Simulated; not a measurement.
# MgS: optics and band edges

What do the bands imply for light and for carriers? Levels are solved on a fine mesh after the ground state. Runs: cell and atoms relaxed (PAW); reference run (PAW); unstrained (PAW); all lengths changed by -0.5 % (PAW); all lengths changed by +0.5 % (PAW); z strained by -0.5 %, x and y held (PAW); z strained by +0.5 %, x and y held (PAW); equal xy, yz and zx engineering shears of -0.5 % (PAW); equal xy, yz and zx engineering shears of +0.5 % (PAW); atom 1 moved by (0.010, 0.010, 0.010) Å (PAW); atom 1 moved by (-0.010, -0.010, -0.010) Å (PAW).

Program: an electronic-structure code. Level of theory: DFT PBEsol, frozen-core PAW, scalar-relativistic unless said. These are calculated values, not measurements.

## Step 1: The starting structure

It takes space group Fm-3m (No. 225, cubic). The conventional cell has a = 5.203 Å, b = 5.203 Å, c = 5.203 Å, α = 90.00°, β = 90.00°, γ = 90.00°. Around Mg (site symmetry m-3m) lie 6 S at 2.60 Å. Around S (site symmetry m-3m) lie 6 Mg at 2.60 Å.

Coordinates:

```xyz
2
Lattice="0.0000 2.6016 2.6016 2.6016 0.0000 2.6016 2.6016 2.6016 0.0000" Properties=species:S:1:pos:R:3 pbc="T T T"
Mg    0.0000    0.0000    0.0000
S     2.6016    2.6016    2.6016
```

Cartesian axes are those of the input's lattice vectors. The structure goes back to a database entry.

## Step 2: Cell and atoms relaxed, PAW

Input file input.yaml:

```yaml
crystal:
  lattice:
    - [0.0, 2.60165, 2.60165]
    - [2.60165, 0.0, 2.60165]
    - [2.60165, 2.60165, 0.0]
  atoms:
    - { symbol: Mg, position: [0.0, 0.0, 0.0] }
    - { symbol: S, position: [0.5, 0.5, 0.5] }
kpoints:
  mp_grid: { grid: [12, 12, 12] }
scf:
  occupations: { method: fermi_dirac, width: 0.05 }
hamiltonian:
  xc: pbesol
  pseudopotentials: { kind: paw }
relax:
  f_tol: 0.002
  max_steps: 80
  cell: {}
output:
  forces: true
  stress: true
```

The run is started by

```sh
> dft run input.yaml --threads 1 --pin off --max-ram 3072MiB --backend cpu --events-out ev --progress --plain --runs-dir out
```

What it wrote:

```text
Engine: dft
Pseudopotentials: kind: paw
Pseudopotential: Mg, paw, valence charge 10, recommended cutoff 420 eV (normal), Mg.paw
Pseudopotential: S, paw, valence charge 6, recommended cutoff 420 eV (normal), S.paw
Functional definition: PBEsol
  exchange = pbesol_x
  correlation = pbesol_c
Crystal: 2 atoms, lattice volume = 35.219 Å³
Basis set: ecut = 420 eV, 701 PW (Γ), exchange–correlation on 50×50×50 points (8 copies of the dense FFT grid, shifted against one another)
Bands: 12, of which v1, the nominal top of the filled ones, is band 8 counted from 1 (7 counted from 0)
Symmetry: 48 space group operations
Space group: Fm-3m (ITA 225), of the structure as read, at distance tolerance 3.3e-5 Å
k-points: 72 of 1728
Non-local potential: Mg, projectors of the file, l = 0: 3, l = 1: 2, l = 2: 1
Non-local potential: S, projectors of the file, l = 0: 2, l = 1: 2, l = 2: 2
PAW form: soft (Blöchl's): semilocal exchange-correlation on the pseudo side does not see the compensation charge
PAW frozen core: Mg, regenerated for the run's functional, and the local potential with it (the file was generated under x = pbe(κ = 0.804, μ = 0.2195149727645171), c = pbe(β = 0.06672455060314922))
PAW frozen core: S, regenerated for the run's functional, and the local potential with it (the file was generated under x = pbe(κ = 0.804, μ = 0.2195149727645171), c = pbe(β = 0.06672455060314922))
PAW one-centre angular grid: Mg, 110 points (default); XC on 64 Gauss nodes
PAW one-centre angular grid: S, 110 points (default); XC on 64 Gauss nodes
Initial density: superposition of atomic densities (neutral atoms: chi_scale 0, normalization atom), corrected by the library's trained network
Initial wavefunctions: pseudopotential atomic-orbital guess
Functional: x = pbesol(κ = 0.804, μ = 0.12345679012345678), c = pbesol(β = 0.046)
SCF iter   1: F=—  HF=-2799.919561 eV  |F-HF|=—  |Δ(HF+E_count)|=         —  Δρ=3.83e-3  dr2=7.25e-3  ethr=1.77e-3  ⟨swp⟩=6.4  Hψ=5190  notcnv=0
preconditioner: auto → none  [insulator: Δε(μ)=2.637 eV  Ē_g=11.642 eV  σ=0.050 eV  W_gap=1.00  n_scr=8 (ndim 8)  ℏωp=17.7 eV  f_vac=0.000  D(μ)=0.00/eV (n_scr^D=0)  ε∞_Penn≈3.3]
SCF iter   2: F=—  HF=-2799.916613 eV  |F-HF|=—  |Δ(HF+E_count)|=   2.95e-3  Δρ=1.14e-3  dr2=3.15e-4  ethr=4.53e-5  ⟨swp⟩=2.1  Hψ=1874  notcnv=0
SCF iter   3: F=—  HF=-2799.916614 eV  |F-HF|=—  |Δ(HF+E_count)|=   6.25e-7  Δρ=3.78e-4  dr2=2.81e-5  ethr=1.97e-6  ⟨swp⟩=2.3  Hψ=1434  notcnv=0
SCF iter   4: F=—  HF=-2799.916633 eV  |F-HF|=—  |Δ(HF+E_count)|=   1.97e-5  Δρ=4.59e-5  dr2=4.74e-7  ethr=1.76e-7  ⟨swp⟩=1.0  Hψ=864  notcnv=0
iter 5 did not close the SCF: its close was put off for the readings that it lacked (scf_convergence_deferred on its scf_iter line)
SCF iter   5: F=-2799.916634 eV  HF=-2799.916634 eV  |F-HF|=1.55e-9  |Δ(HF+E_count)|=   2.50e-7  Δρ=4.11e-6  dr2=1.68e-9  ethr=2.96e-9  ⟨swp⟩=2.1  Hψ=1329  notcnv=0
SCF iter   6: F=-2799.916634 eV  HF=-2799.916634 eV  |F-HF|=6.37e-12  |Δ(HF+E_count)|=   1.59e-9  Δρ=2.45e-7  dr2=1.43e-11  ethr=1.05e-11  ⟨swp⟩=1.9  Hψ=2496  notcnv=0
SCF 1 converged in 6 iterations: F = -2799.916634 eV  dr2 = 1.43e-11
relax step   1: F+E_penalty+E_count = -2799.91663356 eV  Δ(F+E_penalty+E_count) = +0.000e0 eV  max|allowed force component| = 2.687e-30 eV/Å  Δτ_max = 0.0000 Å  P = -0.938 GPa  Ω = 35.219 Å³  (6 SCF iters, dr2 threshold 1.00e-7 eV, accepted)
Crystal: 2 atoms, lattice volume = 34.856 Å³
Initial density: handed on by an earlier stage of this run
Initial wavefunctions: those handed on with the density
iter 1 solved again at ethr=2.38e-7 eV; its pass at ethr=3.10e-3 eV (dr2=3.81e-5 eV) is discarded
SCF iter   1: F=—  HF=-2799.917892 eV  |F-HF|=—  |Δ(HF+E_count)|=         —  Δρ=2.81e-4  dr2=3.46e-5  ethr=2.38e-7  ⟨swp⟩=2.0  Hψ=6068  notcnv=0
preconditioner: auto → none  [insulator: Δε(μ)=2.722 eV  Ē_g=11.735 eV  σ=0.050 eV  W_gap=1.00  n_scr=8 (ndim 8)  ℏωp=17.8 eV  f_vac=0.000  D(μ)=0.00/eV (n_scr^D=0)  ε∞_Penn≈3.3]
SCF iter   2: F=—  HF=-2799.917888 eV  |F-HF|=—  |Δ(HF+E_count)|=   3.58e-6  Δρ=1.29e-4  dr2=5.55e-6  ethr=2.16e-7  ⟨swp⟩=2.0  Hψ=1440  notcnv=0
SCF iter   3: F=—  HF=-2799.917887 eV  |F-HF|=—  |Δ(HF+E_count)|=   1.09e-6  Δρ=3.01e-5  dr2=2.83e-7  ethr=3.47e-8  ⟨swp⟩=2.0  Hψ=1367  notcnv=0
SCF iter   4: F=-2799.917887 eV  HF=-2799.917887 eV  |F-HF|=7.69e-9  |Δ(HF+E_count)|=   1.64e-8  Δρ=6.24e-6  dr2=1.28e-8  ethr=1.25e-9  ⟨swp⟩=4.0  Hψ=2592  notcnv=0
SCF 2 converged in 4 iterations: F = -2799.917887 eV  dr2 = 1.28e-8
relax step   2: F+E_penalty+E_count = -2799.91788727 eV  Δ(F+E_penalty+E_count) = -1.254e-3 eV  max|allowed force component| = 4.536e-30 eV/Å  Δτ_max = 0.0000 Å  P = -0.153 GPa  Ω = 34.856 Å³  energy of the carried Pulay correction = +1.196e-5 eV  (4 SCF iters, dr2 threshold 2.00e-7 eV, accepted)
Crystal: 2 atoms, lattice volume = 34.787 Å³
Basis set: ecut = 420 eV, 645 PW (Γ), exchange–correlation on 50×50×50 points (8 copies of the dense FFT grid, shifted against one another)
iter 1 solved again at ethr=8.66e-9 eV; its pass at ethr=3.10e-3 eV (dr2=1.39e-6 eV) is discarded
SCF iter   1: F=—  HF=-2799.917914 eV  |F-HF|=—  |Δ(HF+E_count)|=         —  Δρ=5.44e-5  dr2=1.27e-6  ethr=8.66e-9  ⟨swp⟩=2.0  Hψ=6061  notcnv=0
preconditioner: auto → none  [insulator: Δε(μ)=2.727 eV  Ē_g=11.746 eV  σ=0.050 eV  W_gap=1.00  n_scr=8 (ndim 8)  ℏωp=17.8 eV  f_vac=0.000  D(μ)=0.00/eV (n_scr^D=0)  ε∞_Penn≈3.3]
SCF iter   2: F=—  HF=-2799.917922 eV  |F-HF|=—  |Δ(HF+E_count)|=   8.69e-6  Δρ=2.62e-5  dr2=2.21e-7  ethr=7.93e-9  ⟨swp⟩=2.0  Hψ=1440  notcnv=0
SCF iter   3: F=-2799.917922 eV  HF=-2799.917922 eV  |F-HF|=2.24e-9  |Δ(HF+E_count)|=   3.01e-8  Δρ=5.44e-6  dr2=9.72e-9  ethr=3.66e-10  ⟨swp⟩=4.0  Hψ=2592  notcnv=0
SCF 3 converged in 3 iterations: F = -2799.917922 eV  dr2 = 9.72e-9
relax step   3: F+E_penalty+E_count = -2799.91792235 eV  Δ(F+E_penalty+E_count) = -3.508e-5 eV  max|allowed force component| = 2.301e-30 eV/Å  Δτ_max = 0.0000 Å  P = +0.003 GPa  Ω = 34.787 Å³  energy of the carried Pulay correction = +1.428e-5 eV  (3 SCF iters, dr2 threshold 5.85e-8 eV, accepted)
Initial wavefunctions: pseudopotential atomic-orbital guess (no wavefunctions were taken with the density)
iter 1 solved again at ethr=4.21e-6 eV; its pass at ethr=3.10e-3 eV (dr2=6.73e-4 eV) is discarded
SCF iter   1: F=—  HF=-2799.917899 eV  |F-HF|=—  |Δ(HF+E_count)|=         —  Δρ=7.26e-6  dr2=1.02e-8  ethr=4.21e-6  ⟨swp⟩=2.3  Hψ=6870  notcnv=0
eigensolver tolerance schedule: the retry pair's looser diagonalisation over-reported the residual by 65981.74 of it (diagonalisation noise at an unbounded share of the residual, at the tolerance the schedule requests for it); recorded, not acted on — ethr = c·dr2/N_el stays at c = 1.0e-1
SCF iter   2: F=—  HF=-2799.917909 eV  |F-HF|=—  |Δ(HF+E_count)|=   9.55e-6  Δρ=3.51e-6  dr2=2.19e-9  ethr=6.38e-11  ⟨swp⟩=4.0  Hψ=2037  notcnv=0
SCF iter   3: F=—  HF=-2799.917909 eV  |F-HF|=—  |Δ(HF+E_count)|=  2.30e-10  Δρ=1.78e-6  dr2=6.06e-10  ethr=1.37e-11  ⟨swp⟩=2.0  Hψ=1144  notcnv=0
SCF iter   4: F=—  HF=-2799.917909 eV  |F-HF|=—  |Δ(HF+E_count)|=  3.63e-10  Δρ=4.53e-7  dr2=2.00e-11  ethr=1.00e-12  ⟨swp⟩=4.8  Hψ=4018  notcnv=0
SCF iter   5: F=-2799.917909 eV  HF=-2799.917909 eV  |F-HF|=4.55e-12  |Δ(HF+E_count)|=  2.32e-11  Δρ=1.38e-7  dr2=4.55e-12  ethr=1.00e-12  ⟨swp⟩=5.0  Hψ=3150  notcnv=0
SCF 4 converged in 5 iterations: F = -2799.917909 eV  dr2 = 4.55e-12
relax step   4: F+E_penalty+E_count = -2799.91790860 eV  Δ(F+E_penalty+E_count) = +1.375e-5 eV  max|allowed force component| = 1.044e-30 eV/Å  Δτ_max = 0.0000 Å  P = +0.003 GPa  Ω = 34.787 Å³  stress off target by 3.07e-3 GPa  SCF on the basis re-selected at this cell (its energy is not comparable with the rows above)  (5 SCF iters)
basis re-selected at this cell: Δ(F+E_penalty+E_count) = +1.375e-5 eV, ΔP = +0.000 GPa vs the last step (what re-selecting the basis moved, of the pressure what is left beyond the Pulay correction that the steps carried, after the strain that the cell walked since its last selection, with what the two solves' SCF thresholds leave and, on support functions, any second-order correction that the steps lacked; it is no measure of the basis error at this ecutwfc). This SCF's stress stands 3.07e-3 GPa from its target on what of the cell is left free (relax.cell.stress_tol is 5.00e-2 GPa) and its largest allowed force component is 1.04e-30 eV/Å (relax.f_tol is 2.00e-3 eV/Å): within both
SCF converged after 5 iterations
Free energy (F): -2799.917909 eV
Harris-Foulkes:  -2799.917909 eV  (|F-HF|=4.55e-12)
Internal energy: -2799.917909 eV  (E = F + TS)
E sigma→0 (E₀):  -2799.917909 eV
Fermi energy:    7.884201 eV
--- Per-component energies (eV) ---
  E_band       = -328.619775
  E_kinetic    = 185.157966
  E_local      = -1659.527457  (includes V_loc(G=0)·N_el)
  E_nonlocal   = 124.265670
  E_hartree    = 590.225822
  E_xc         = -126.442404
  E_vxc        = -126.748390  (∫ρ·V_xc dr)
  E_paw        = -865.672356  (= ΣΔE_a)
  E_vpaw       = -32.219235  (= ΣTr[D̂ρ^β])
  E_aug_tail   = -0.000003  (compensation charges beyond the density's cutoff)
  E_ewald      = -1048.045958
  E_core_change = 0.120812  (= ΣΔE_core)
  E_smearing   = -0.000000  (= −TS)
  E_closure    = 0.000000  (closes the sum)
  Σ components = -2799.917909   (vs F -2799.917909, Δ=0.00e0)
--- Forces (eV/Å), atoms counted from 1 ---
  atom   1  Mg    -0.00000000     0.00000000    -0.00000000
  atom   2  S      0.00000000    -0.00000000    -0.00000000
  max |Σ_I F_I| component: 1.86e-30 eV/Å
--- Stress (GPa, compression-positive) ---
        0.003070      -0.000000      -0.000000
       -0.000000       0.003070      -0.000000
       -0.000000      -0.000000       0.003070
  P = ⅓ Tr σ = 0.0031 GPa (0.031 kbar)
--- Relaxed structure (3 steps of the walk, 3 accepted, 1 SCFs on fresh bases) ---
  F+E_penalty+E_count = -2799.91790860 eV   max|allowed force component| = 1.044e-30 eV/Å   (the final SCF, on the basis selected at the relaxed cell)
  cell:  # Å, volume = 34.7867 Å³
    - [4.840603431250811e-34, 2.590961018235088, 2.590961018235088]
    - [2.590961018235088, -4.330981866754444e-34, 2.590961018235088]
    - [2.590961018235088, 2.590961018235088, -3.0571388585305456e-34]
  atoms:
    - { symbol: Mg, position: [2.4097412045119525e-37, -8.67506833591376e-37, -4.8194824088292885e-37] }
    - { symbol: S, position: [0.5, 0.5, 0.5] }
```

Wall time 5.9 s (1 thread of Arm Neoverse V1, shared host); peak memory 0.31 GiB.

Step by step:

| step | energy from step 1 (eV/cell) | largest force component (eV/Å) | pressure (GPa) | volume (Å³) |
| --- | --- | --- | --- | --- |
| 1 | 0.0000 | 0.0000 | -0.94 | 35.22 |
| 2 | -0.0013 | 0.0000 | -0.15 | 34.86 |
| 3 | -0.0013 | 0.0000 | 0.00 | 34.79 |
| 4 | -0.0013 | 0.0000 | 0.00 | 34.79 |

Step 1 is the start. Step 4 repeats the geometry before on a plane-wave basis chosen anew for that cell, so the energy can jump there without any move; the table keeps such jumps.

| input's cell | before | after | change |
| --- | --- | --- | --- |
| a (Å) | 3.679 | 3.664 | -0.4 % |
| b (Å) | 3.679 | 3.664 | -0.4 % |
| c (Å) | 3.679 | 3.664 | -0.4 % |
| volume (Å³/atom) | 17.61 | 17.39 | -1.2 % |

## Step 3: Reference run, fine mesh, PAW

Input file input.yaml:

```yaml
crystal:
  lattice:
    - [0.0, 2.59096101824, 2.59096101824]
    - [2.59096101824, 0.0, 2.59096101824]
    - [2.59096101824, 2.59096101824, 0.0]
  atoms:
    - { symbol: Mg, position: [0.0, 0.0, 0.0] }
    - { symbol: S, position: [0.5, 0.5, 0.5] }
kpoints:
  mp_grid: { grid: [8, 8, 8] }
scf:
  occupations: { method: fixed }
hamiltonian:
  xc: pbesol
  pseudopotentials: { kind: paw }
output:
  forces: true
  stress: true
  eigenvalues: true
  eigenstates:
    nscf_kmesh: { grid: [14, 14, 14] }
    de_dk: true
    e_range: [-9, 12.72693329318]
  optics:
    e_range: [0, 25]
    de: 0.2
    sigma: 0.25
    bands: { spectra_wanted_up_to: 25 }
    nscf_kmesh: { grid: [14, 14, 14] }
checkpoint:
  write: ck
  write_wavefunctions: false
```

The run is started by

```sh
> dft run input.yaml --threads 1 --pin off --max-ram 3072MiB --backend cpu --events-out ev --progress --plain --runs-dir out
```

What it wrote:

```text
[... 7 set-up lines as earlier in the session ...]
Crystal: 2 atoms, lattice volume = 34.787 Å³
Basis set: ecut = 420 eV, 645 PW (Γ), exchange–correlation on 50×50×50 points (8 copies of the dense FFT grid, shifted against one another)
Bands: 12, of which v1, the nominal top of the filled ones, is band 8 counted from 1 (7 counted from 0)
[... 2 set-up lines as earlier in the session ...]
k-points: 29 of 512
[... 10 set-up lines as earlier in the session ...]
SCF iter   1: F=—  HF=-2799.920564 eV  |F-HF|=—  |Δ(HF+E_count)|=         —  Δρ=3.97e-3  dr2=7.69e-3  ethr=1.77e-3  ⟨swp⟩=5.4  Hψ=1885  notcnv=0  defer=45
preconditioner: auto → none  [insulator: Δε(μ)=2.662 eV  Ē_g=11.716 eV  n_scr=8 (ndim 8)  ℏωp=17.8 eV  f_vac=0.000  ε∞_Penn≈3.3]
SCF iter   2: F=—  HF=-2799.917616 eV  |F-HF|=—  |Δ(HF+E_count)|=   2.95e-3  Δρ=1.15e-3  dr2=2.74e-4  ethr=4.80e-5  ⟨swp⟩=2.0  Hψ=741  notcnv=0  defer=52
SCF iter   3: F=—  HF=-2799.917629 eV  |F-HF|=—  |Δ(HF+E_count)|=   1.31e-5  Δρ=4.10e-4  dr2=3.48e-5  ethr=1.71e-6  ⟨swp⟩=2.1  Hψ=449  notcnv=0  defer=52
SCF iter   4: F=—  HF=-2799.917651 eV  |F-HF|=—  |Δ(HF+E_count)|=   2.17e-5  Δρ=5.57e-5  dr2=5.77e-7  ethr=2.17e-7  ⟨swp⟩=1.0  Hψ=348  notcnv=0  defer=1
SCF iter   5: F=—  HF=-2799.917650 eV  |F-HF|=—  |Δ(HF+E_count)|=   4.26e-7  Δρ=4.37e-6  dr2=2.20e-9  ethr=3.61e-9  ⟨swp⟩=1.9  Hψ=402  notcnv=0
SCF iter   6: F=—  HF=-2799.917650 eV  |F-HF|=—  |Δ(HF+E_count)|=   2.45e-9  Δρ=4.91e-7  dr2=9.02e-11  ethr=1.37e-11  ⟨swp⟩=2.0  Hψ=464  notcnv=0
SCF iter   7: F=-2799.917650 eV  HF=-2799.917650 eV  |F-HF|=1.36e-12  |Δ(HF+E_count)|=  1.82e-11  Δρ=5.07e-8  dr2=8.05e-13  ethr=1.00e-12  ⟨swp⟩=7.0  Hψ=1775  notcnv=0
SCF 1 converged in 7 iterations: F = -2799.917650 eV  dr2 = 8.05e-13
NSCF: frozen V_eff on 104 k-points
Optics k sum: 0 of 104 k-points
[...]
NSCF: frozen V_eff on 1 k-points
NSCF: frozen V_eff on 1 k-points
NSCF: frozen V_eff on 104 k-points
output.optics: what the bands over the 31 summed would add to eps1, eps2 and the energy-loss function is held between a lower and an upper bound (6 Lanczos steps). eps1, eps2 and their loss function (loss_summed_bands) are given on every row as the summed bands alone make them. Along an axis, on a row where the two bounds hold the loss function to about 1 % of the greater of itself and 0.5 % of |1/eps|, its cell (loss_completed) is given, with the completed eps1 and eps2 that it is formed of (a cell that is left empty reads nan in the table and null in the record). The two bounds hold it so along every axis on all 126 rows up to 25.000 eV. The run works to bound the rows up to 25.000 eV and no higher ones: a peak of the loss function over that energy may be left empty with no warning. To have the run work for it, set output.optics.bands.spectra_wanted_up_to to a higher energy. perfect_screening_sum, loss_f_sum_n_eff and, beside carriers, perfect_screening_limit are those of loss_summed_bands: over the bounded function the two sums would run over rows that are not all bounded, and lack what the bands left out lay past the top of the energy grid. Bounded is said of the bands left out alone, which are those that the basis at basis.ecutwfc holds: it says nothing of that cutoff, of the k-point mesh, of what the sum inside its cells errs by (eps2_relative_error), of the factors of all_electron_strengths, nor of how far the SCF is converged. The bands left out are taken at the k-points, and what their mean over the points' cells stands off that by is in neither bound: the run's estimate of it, which the test of a row counts in, is 0.02 % of |eps| at the most among the values given; where the mean stood off by over 0.5 % the points' spread read 0.1 to 3 times that
SCF converged after 7 iterations
Free energy (F): -2799.917650 eV
Harris-Foulkes:  -2799.917650 eV  (|F-HF|=1.36e-12)
Internal energy: -2799.917650 eV  (E = F + TS)
E sigma→0 (E₀):  -2799.917650 eV
Fermi energy:    6.478143 eV
--- Per-component energies (eV) ---
  E_band       = -328.619682
  E_kinetic    = 185.160666
  E_local      = -1659.528497  (includes V_loc(G=0)·N_el)
  E_nonlocal   = 124.264970
  E_hartree    = 590.225932
  E_xc         = -126.443050
  E_vxc        = -126.749220  (∫ρ·V_xc dr)
  E_paw        = -865.672521  (= ΣΔE_a)
  E_vpaw       = -32.219472  (= ΣTr[D̂ρ^β])
  E_aug_tail   = -0.000003  (compensation charges beyond the density's cutoff)
  E_ewald      = -1048.045958
  E_core_change = 0.120812  (= ΣΔE_core)
  E_smearing   = -0.000000  (= −TS)
  E_closure    = 0.000000  (closes the sum)
  Σ components = -2799.917650   (vs F -2799.917650, Δ=0.00e0)
--- Forces (eV/Å), atoms counted from 1 ---
  atom   1  Mg    -0.00000000     0.00000000    -0.00000000
  atom   2  S      0.00000000    -0.00000000     0.00000000
  max |Σ_I F_I| component: 5.62e-30 eV/Å
--- Stress (GPa, compression-positive) ---
        0.005830       0.000000       0.000000
       -0.000000       0.005830       0.000000
        0.000000      -0.000000       0.005830
  P = ⅓ Tr σ = 0.0058 GPa (0.058 kbar)
--- Band table (eV; the first three rows and the last of 29) ---
  k-point 0: bands = ["-67.8170", "-34.7575", "-34.7575", "-34.7575", "-6.2737", "6.4781", "6.4781", "6.4781", "10.1685", "14.2835", "14.2835", "14.2835"]
  k-point 1: bands = ["-67.8170", "-34.7586", "-34.7576", "-34.7576", "-6.1171", "5.4018", "6.3728", "6.3728", "10.9727", "13.9737", "14.5386", "14.5386"]
  k-point 2: bands = ["-67.8169", "-34.7611", "-34.7580", "-34.7580", "-5.6922", "3.6015", "6.1439", "6.1439", "11.3472", "14.1922", "14.1922", "14.7385"]
  k-point 28: bands = ["-67.8166", "-34.7621", "-34.7621", "-34.7603", "-4.4804", "3.1489", "3.1489", "4.0529", "11.7242", "14.3096", "14.3096", "14.4841"]
--- Fermi surface from the table of eigenstates not read: on its mesh, or on one of the eight of every second point, the electrons fill whole bands (an insulator's do; a metal wants a denser output.eigenstates.nscf_kmesh) ---
```

It took 18 s on 1 thread of Arm Neoverse V1, shared host; peak memory 0.58 GiB.

Dielectric function (mesh 14×14×14, lines of 0.25 eV; smoothed further over energy, so single values depart from the program's file; independent particles, no excitons); n, R and the loss function are for light polarised along x:

| E (eV) | Re εxx | Im εxx | n | R | loss |
| --- | --- | --- | --- | --- | --- |
| 1.0 | 6.21 | 0.00 | 2.49 | 0.182 | 0.000 |
| 2.0 | 6.64 | 0.00 | 2.58 | 0.194 | 0.000 |
| 3.0 | 7.62 | 0.00 | 2.76 | 0.219 | 0.000 |
| 4.0 | 10.09 | 0.53 | 3.18 | 0.272 | 0.005 |
| 5.0 | 15.78 | 6.58 | 4.05 | 0.381 | 0.023 |
| 6.0 | 5.22 | 18.53 | 3.50 | 0.487 | 0.050 |
| 7.0 | 0.39 | 8.29 | 2.08 | 0.381 | 0.120 |
| 8.0 | -2.94 | 9.47 | 1.87 | 0.490 | 0.096 |
| 9.0 | -4.06 | 4.19 | 0.94 | 0.568 | 0.123 |
| 10.0 | -2.82 | 2.85 | 0.77 | 0.529 | 0.177 |
| 11.0 | -2.46 | 1.89 | 0.57 | 0.566 | 0.197 |
| 12.0 | -1.87 | 1.13 | 0.40 | 0.600 | 0.237 |
| 13.0 | -1.34 | 0.74 | 0.31 | 0.606 | 0.317 |
| 14.0 | -0.90 | 0.44 | 0.22 | 0.634 | 0.437 |
| 15.0 | -0.55 | 0.35 | 0.23 | 0.570 | 0.824 |
| 16.0 | -0.30 | 0.28 | 0.23 | 0.502 | 1.669 |
| 17.0 | -0.11 | 0.23 | 0.27 | 0.400 | 3.573 |
| 18.0 | 0.02 | 0.21 | 0.34 | 0.277 | 4.700 |
| 19.0 | 0.14 | 0.16 | 0.42 | 0.180 | 3.510 |
| 20.0 | 0.21 | 0.18 | 0.49 | 0.129 | 2.366 |
| 21.0 | 0.26 | 0.11 | 0.52 | 0.102 | 1.368 |
| 22.0 | 0.36 | 0.09 | 0.61 | 0.062 | 0.661 |
| 23.0 | 0.41 | 0.08 | 0.64 | 0.048 | 0.451 |
| 24.0 | 0.46 | 0.07 | 0.68 | 0.037 | 0.306 |
| 25.0 | 0.51 | 0.04 | 0.71 | 0.028 | 0.157 |

On the fine mesh the gap is 2.727 eV and the least direct gap 3.690 eV.

[end of part 1 of 2]
